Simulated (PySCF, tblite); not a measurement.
**PhCF2CH2CH3: geometry, infrared bands, NMR shifts, spin-spin couplings and electronic excitations**

Wanted: the infrared bands, NMR shifts, spin-spin couplings and electronic excitations of PhCF2CH2CH3 (`CCC(F)(F)c1ccccc1`), by calculation.

The runs use tblite 0.8.0 and PySCF 2.14.0, with density-fitted response routines of our own; the level of theory stands in each step. All values are computed, except where a source is named. Atoms are numbered from 0 throughout.

## Step 1: The molecule as given

21 atoms, charge 0, multiplicity 1; geometry from: force field or distance geometry start.

Bonds of the start (Å): C0–C1 1.54, C1–C2 1.53, C2–F3 1.37, C2–F4 1.37, C2–C5 1.53, C5–C6 1.40, C6–C7 1.39, C7–C8 1.39, C8–C9 1.39, C9–C10 1.39, C10–C5 1.40, C0–H11 1.09, C0–H12 1.08, C0–H13 1.09, C1–H14 1.09, C1–H15 1.09, C6–H16 1.09, C7–H17 1.10, C8–H18 1.09, C9–H19 1.08, C10–H20 1.10.

## Step 2: Geometry optimisation with GFN2-xTB

The job: settings as JSON, then the geometry in Å.

```
{"job": {"kind": "relax", "xc": "GFN2-xTB", "basis": "xTB"}, "charge": 0, "multiplicity": 1}
C      3.330800    -0.049500     0.007600
C      1.860000    -0.095900    -0.438700
C      0.915700     0.123100     0.746900
F      1.209800     1.336000     1.308600
F      1.173000    -0.811200     1.709000
C     -0.539800     0.067400     0.278000
C     -1.230600    -1.147200     0.264400
C     -2.546900    -1.201700    -0.172000
C     -3.187200    -0.050500    -0.611600
C     -2.516800     1.168400    -0.599100
C     -1.193700     1.226400    -0.161100
H      3.564500     0.925500     0.441900
H      3.975400    -0.210900    -0.840100
H      3.542700    -0.818800     0.751600
H      1.701300     0.671300    -1.198100
H      1.672200    -1.077400    -0.874800
H     -0.744200    -2.058400     0.615900
H     -3.087100    -2.159600    -0.178600
H     -4.223200    -0.088300    -0.950100
H     -3.008600     2.075800    -0.932600
H     -0.676200     2.192300    -0.146700
```

Run with:

```sh
OMP_NUM_THREADS=2 python probes_run.py task.json out
```

The driver reads the jobs from task.json and runs them one after another.

**Question.** This job is followed by: GFN2-xTB harmonic vibrations, gas phase; PBE0-D3(BJ)/def2-SVP geometry optimisation, gas phase; GIAO PBE0/pcSseg-1 NMR shielding, non-relativistic, gas phase; B3LYP/pcJ-1 indirect spin-spin coupling, non-relativistic, gas phase; TDDFT PBE0/def2-SVPD, vertical, gas phase, core orbitals frozen in the response; GIAO mPW1PW91/pcSseg-2 NMR shielding, non-relativistic, gas phase. What will the session give for the following? strongest single infrared mode (GFN2-xTB); zero-point energy (GFN2-xTB); point group; rotational constants (main isotopes); 13C shifts against TMS (PBE0/pcSseg-1, means over atoms taken as alike); 1H shifts against TMS (PBE0/pcSseg-1, means over atoms taken as alike); 19F shifts against CFCl3 (PBE0/pcSseg-1, means over atoms taken as alike); largest coupling of the table (B3LYP/pcJ-1); lowest singlet (PBE0/def2-SVPD); brightest single state of those computed; lowest triplet; range of the shift of F3 (with its like atoms).

**Answer**, as computed:

| quantity | value |
| --- | --- |
| strongest single infrared mode (GFN2-xTB) | 962 cm⁻¹, 124 km/mol |
| zero-point energy (GFN2-xTB) | 103.3 kcal/mol |
| point group | C1 |
| rotational constants (main isotopes) | 2.42, 0.69, 0.64 GHz |
| 13C shifts against TMS (PBE0/pcSseg-1, means over atoms taken as alike) | 146.2, 134.8, 133.7, 130.6, 124.5, 38.9, 7.8 ppm |
| 1H shifts against TMS (PBE0/pcSseg-1, means over atoms taken as alike) | 7.63, 7.54, 7.51, 1.57, 1.28 ppm |
| 19F shifts against CFCl3 (PBE0/pcSseg-1, means over atoms taken as alike) | -130.8 ppm |
| measured, and computed on the same scale | F3 δ -97.9, -130.8 ppm |
| largest coupling of the table (B3LYP/pcJ-1) | 1J(C,F) C2–F3, -297.6 Hz (mean over like pairs) |
| lowest singlet (PBE0/def2-SVPD) | 5.44 eV (228 nm), f = 0.001 |
| brightest single state of those computed | state 4, 6.99 eV, f = 0.748 |
| lowest triplet | 4.05 eV |
| range of the shift of F3 (with its like atoms) | -130.8 to -123.9 ppm |

No mode is imaginary among the 57: a minimum at this level. The strongest single mode, at 962 cm⁻¹, has its largest shares on C2, H15, H14 and F3 (the list is cut at 4 atoms). GFN2-xTB is a fitted tight-binding method: band positions and strengths are rough. Its intensities can rank the bands wrongly. The start of the PBE0/def2-SVP relaxation was shaken at random by about 0.01 Å, so part of the energy gained, and of the first lengths quoted, undoes that. Over 11 steps the energy fell by 0.197 eV; of the close pairs, C0–H13 changed most, 1.063 to 1.099 Å (PBE0/def2-SVP). Vibration, temperature and solvent are missing from the calculation, and it holds one conformer, so part of the miss against the measured shifts is not the functional's. Of the pairs tabulated at B3LYP/pcJ-1, C2–F3 (mean over like pairs) couples most strongly (-297.6 Hz; Fermi contact -299.9 Hz). Couplings across rotatable bonds belong to this one conformer; where others are populated, the observed values are averages. Density functionals describe couplings to fluorine poorly, F–F couplings above all, so those rows are rough. The lowest singlet, at 5.44 eV, is HOMO−1→LUMO 0.52, HOMO→LUMO+1 0.47 and is dark; of the 10 states computed, the strongest absorption comes from states 3 to 4 together at 6.99 eV. The lowest triplet lies 1.39 eV below the lowest singlet (triplets in Tamm-Dancoff, singlets in full TDDFT). Across the 2 runs the shift of F3 (with its like atoms) moves most, between -130.8 (PBE0/pcSseg-1) and -123.9 ppm (mPW1PW91/pcSseg-2). These values are for one conformer; the search (at its own cheap level) found 2 more, at 0.00, 1.52 kcal/mol (those within 0.05 may be mirror or relabelled copies), and measured spectra average over such forms.

**Sources of the measured values.**

From G. Saielli, R. Bini, A. Bagno, Computational 19F NMR. 2. Organic compounds, RSC Adv. 2014, ESI (exp. from Berger-Braun-Kalinowski 1994 and Everett 1995): 19F shift of F3, F4 against CFCl3 (phase not stated) -97.9 ppm.

Wall time of the runs with 21 atoms in the input: PBE0/pcSseg-1 NMR shielding in PySCF, 29 s; TDDFT PBE0/def2-SVPD in PySCF, 56 s; B3LYP/pcJ-1 indirect spin-spin coupling in PySCF, 1.7 min; mPW1PW91/pcSseg-2 NMR shielding in PySCF, 1.9 min; PBE0-D3(BJ)/def2-SVP geometry optimisation in PySCF, 2.3 min. They ran on 2 threads of Intel Xeon Platinum 8581C. The hosts were shared, so the times are rough.
